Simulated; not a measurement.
# Al2InN3: a line through an energy map, part 2 of 2

One line of a two-coordinate grid on Al2InN3 (Cmc2_1, No. 36; 12 atoms in the cell): volume per atom is varied, at stretch along b over the lengths across it = 1.027.

DFT LDA, scalar-relativistic, plane waves, PAW. The steps go on from the part before.

## Step 8: The run at (12.05 Å³, 1.027)

Input file input.yaml:

```yaml
crystal:
  lattice:
    - [4.8564061498, -2.8686950467, 0.0]
    - [4.8564061498, 2.8686950467, 0.0]
    - [0.0, 0.0, 5.187937379]
  atoms:
    - { symbol: Al, position: [0.0079415211, 0.3349865408, 0.9916859604] }
    - { symbol: Al, position: [0.6650134592, 0.9920584789, 0.9916859604] }
    - { symbol: Al, position: [0.9920584789, 0.6650134592, 0.4916859604] }
    - { symbol: Al, position: [0.3349865408, 0.0079415211, 0.4916859604] }
    - { symbol: In, position: [0.3221999761, 0.6778000239, 0.9874513034] }
    - { symbol: In, position: [0.6778000239, 0.3221999761, 0.4874513034] }
    - { symbol: "N", position: [0.0350941391, 0.333373531, 0.3562094523] }
    - { symbol: "N", position: [0.666626469, 0.9649058609, 0.3562094523] }
    - { symbol: "N", position: [0.9649058609, 0.666626469, 0.8562094523] }
    - { symbol: "N", position: [0.333373531, 0.0350941391, 0.8562094523] }
    - { symbol: "N", position: [0.3002606421, 0.6997393579, 0.4047578412] }
    - { symbol: "N", position: [0.6997393579, 0.3002606421, 0.9047578412] }
basis:
  ecutwfc: 520.0
kpoints:
  mp_grid: { grid: [6, 6, 6] }
hamiltonian:
  xc: lda
  pseudopotentials: { kind: paw, paw: { folder: soft_1 } }
scf:
  occupations: { method: gaussian, width: 0.05 }
output:
  forces: true
  stress: true
  eigenvalues: true
```

On the command line:

```bash
$ dft run input.yaml --threads 4 --pin off --max-ram 8192MiB --backend cpu --events-out ev --progress --plain --runs-dir out
```

What it wrote (excerpt; [...] marks lines left out):

```text
[...]
SCF converged after 8 iterations
Free energy (F): -15221.410288 eV
[...]
E sigma→0 (E₀):  -15221.410288 eV
Fermi energy:    8.860567 eV
[...]
--- Forces (eV/Å), atoms counted from 1 ---
  atom   1  Al     0.01799087    -0.14989409    -0.13651020
  atom   2  Al    -0.01799087    -0.14989409    -0.13651020
  atom   3  Al    -0.01799087     0.14989409    -0.13651020
  atom   4  Al     0.01799087     0.14989409    -0.13651020
  atom   5  In     0.00000000    -0.23584149    -0.08554982
  atom   6  In     0.00000000     0.23584149    -0.08554982
  atom   7  N      0.02283338    -0.18876241     0.16557459
  atom   8  N     -0.02283338    -0.18876241     0.16557459
[...]
--- Stress (GPa, compression-positive) ---
       -4.592794       0.000000       0.000000
        0.000000     -11.801890       0.000000
        0.000000       0.000000      -3.869102
  P = ⅓ Tr σ = -6.7546 GPa (-67.546 kbar)
--- Band table (eV; the first three rows and the last of 52) ---
[...]
```

Wall time 18 s (4 threads of Arm Neoverse N1, shared host); peak memory 0.67 GiB.

Energy on the map's scale: 15 meV/atom.

## Step 9: Grid point (12.51 Å³, 1.027)

input.yaml, as its differences from that of step 8:

```diff
@@ -2,5 +2,5 @@
   lattice:
-    - [4.8564061498, -2.8686950467, 0.0]
-    - [4.8564061498, 2.8686950467, 0.0]
-    - [0.0, 0.0, 5.187937379]
+    - [4.9178458498, -2.9049876791, 0.0]
+    - [4.9178458498, 2.9049876791, 0.0]
+    - [0.0, 0.0, 5.2535713697]
   atoms:
```

On the command line:

```bash
$ dft run input.yaml --threads 4 --pin off --max-ram 8192MiB --backend cpu --events-out ev --progress --plain --runs-dir out
```

What it wrote (excerpt; [...] marks lines left out):

```text
Warning: <dir> the record states the generating functional pbe (its physics header spells it `PBE`), which answers neither for hamiltonian.xc's functional nor for the lda family's — results may be inconsistent (PPs are generated against a specific XC)
[...]
Warning: RAYON_NUM_THREADS=4 ignored (pool sized by the plan → 4); use --threads N
[...]
[... 5 set-up lines as earlier in the session ...]
[...]
Crystal: 12 atoms, lattice volume = 150.108 Å³
Basis set: ecut = 520 eV, 4063 PW (Γ)
Bands: 46, of which v1, the nominal top of the filled ones, is band 34 counted from 1 (33 counted from 0)
[... 1 set-up line as earlier in the session ...]
Space group: Cmc21 (ITA 36), of the structure as read, at distance tolerance 5.3e-5 Å
k-points: 52 of 216 (time reversal used)
[...]
SCF iter   8: F=-15221.075974 eV  HF=-15221.075974 eV  |F-HF|=7.59e-9  |Δ(HF+E_count)|=   1.26e-7  Δρ=3.23e-6  dr2=1.36e-8  ethr=1.47e-10  ⟨swp⟩=12.0  Hψ=10800  notcnv=0
[...]
SCF converged after 8 iterations
Free energy (F): -15221.075974 eV
[...]
E sigma→0 (E₀):  -15221.075974 eV
Fermi energy:    8.299930 eV
[...]
--- Forces (eV/Å), atoms counted from 1 ---
  atom   1  Al     0.00113192    -0.11342229    -0.10754461
  atom   2  Al    -0.00113192    -0.11342229    -0.10754461
  atom   3  Al    -0.00113192     0.11342229    -0.10754461
  atom   4  Al     0.00113192     0.11342229    -0.10754461
  atom   5  In     0.00000000    -0.20020467    -0.04701226
  atom   6  In    -0.00000000     0.20020467    -0.04701226
  atom   7  N      0.00965336    -0.14213362     0.14282365
  atom   8  N     -0.00965336    -0.14213362     0.14282365
[...]
--- Stress (GPa, compression-positive) ---
      -10.436096       0.000000       0.000000
        0.000000     -16.920490       0.000000
        0.000000       0.000000      -9.649307
  P = ⅓ Tr σ = -12.3353 GPa (-123.353 kbar)
--- Band table (eV; the first three rows and the last of 52) ---
[...]
```

Wall time 18 s (4 threads of Arm Neoverse N1, shared host); peak memory 0.67 GiB.

On the map this point reads 43 meV/atom.

## Step 10: The run at (12.97 Å³, 1.027)

input.yaml, as its differences from that of step 9:

```diff
@@ -2,5 +2,5 @@
   lattice:
-    - [4.9178458498, -2.9049876791, 0.0]
-    - [4.9178458498, 2.9049876791, 0.0]
-    - [0.0, 0.0, 5.2535713697]
+    - [4.9779154995, -2.9404710182, 0.0]
+    - [4.9779154995, 2.9404710182, 0.0]
+    - [0.0, 0.0, 5.3177417812]
   atoms:
```

On the command line:

```bash
$ dft run input.yaml --threads 4 --pin off --max-ram 8192MiB --backend cpu --events-out ev --progress --plain --runs-dir out
```

What it wrote (excerpt; [...] marks lines left out):

```text
Warning: <dir> the record states the generating functional pbe (its physics header spells it `PBE`), which answers neither for hamiltonian.xc's functional nor for the lda family's — results may be inconsistent (PPs are generated against a specific XC)
[...]
Warning: RAYON_NUM_THREADS=4 ignored (pool sized by the plan → 4); use --threads N
[...]
[... 5 set-up lines as earlier in the session ...]
[...]
Crystal: 12 atoms, lattice volume = 155.676 Å³
Basis set: ecut = 520 eV, 4183 PW (Γ)
Bands: 46, of which v1, the nominal top of the filled ones, is band 34 counted from 1 (33 counted from 0)
[... 1 set-up line as earlier in the session ...]
Space group: Cmc21 (ITA 36), of the structure as read, at distance tolerance 5.4e-5 Å
k-points: 52 of 216 (time reversal used)
[...]
SCF iter   8: F=-15220.565563 eV  HF=-15220.565563 eV  |F-HF|=7.73e-9  |Δ(HF+E_count)|=   1.23e-7  Δρ=3.15e-6  dr2=1.36e-8  ethr=1.47e-10  ⟨swp⟩=11.8  Hψ=10770  notcnv=0
[...]
SCF converged after 8 iterations
Free energy (F): -15220.565563 eV
[...]
E sigma→0 (E₀):  -15220.565563 eV
Fermi energy:    7.775195 eV
[...]
--- Forces (eV/Å), atoms counted from 1 ---
  atom   1  Al    -0.01318748    -0.08132953    -0.08175907
  atom   2  Al     0.01318748    -0.08132953    -0.08175907
  atom   3  Al     0.01318748     0.08132953    -0.08175907
  atom   4  Al    -0.01318748     0.08132953    -0.08175907
  atom   5  In    -0.00000000    -0.16799113    -0.01236761
  atom   6  In    -0.00000000     0.16799113    -0.01236761
  atom   7  N      0.00209708    -0.10298855     0.12040704
  atom   8  N     -0.00209708    -0.10298855     0.12040704
[...]
--- Stress (GPa, compression-positive) ---
      -15.210955       0.000000       0.000000
        0.000000     -21.054599       0.000000
        0.000000       0.000000     -14.375120
  P = ⅓ Tr σ = -16.8802 GPa (-168.802 kbar)
--- Band table (eV; the first three rows and the last of 52) ---
[...]
```

Run time: 18 s. Hardware: 4 threads of Arm Neoverse N1, shared host; peak memory 0.69 GiB.

That is 86 meV/atom from the zero.

## Step 11: Results

What follows sums up all 2 parts.

```
volume per atom (Å³)  step  energy (meV/atom)  slope (meV/atom per Å³)  pressure (GPa)  band gap on the k-mesh (eV)  largest force on an atom (eV/Å)
               10.19     3                129                     −197            31.5                         3.17                             0.57
               10.66     4                 57                     −118            18.8                         2.91                             0.47
               11.12     5                 17                      −53             8.5                         2.65                             0.38
               11.58     6                  5                       −1             0.1                         2.42                             0.31
               12.05     8                 15                       42            −6.8                         2.19                             0.25
               12.51     9                 43                       77           −12.3                         1.98                             0.21
               12.97    10                 86                      105           −16.9                         1.78                             0.17
```

Energies count from the relaxed crystal. Slopes come from the forces (and the stress, where the cell changes), not from differences of energies.

```tsv
run	outcome
step 7, run with ecutwfc left out (against step 6)	+1.9 meV/atom
```

What this shows: The lowest point of the line is at 11.58 Å³, 5 meV/atom from the zero. A fit to energies and slopes at the lowest point and its two neighbours puts the minimum at 11.589 Å³, with a curvature of about 100 meV/atom per (Å³)². V·d²E/dV² there is about 190 GPa, a bulk modulus under this line's constraint. The well is lopsided: two grid steps out, the energy rises by 51 meV/atom towards smaller values and 38 meV/atom towards larger ones. The highest point computed, at 10.19 Å³, lies 123 meV/atom above the lowest. This is one cut through a surface in two coordinates; the map's lowest point lies off it.

The gaps are Kohn-Sham values of a semilocal functional, not quasiparticle or optical gaps. Such gaps usually fall short of the measured ones.
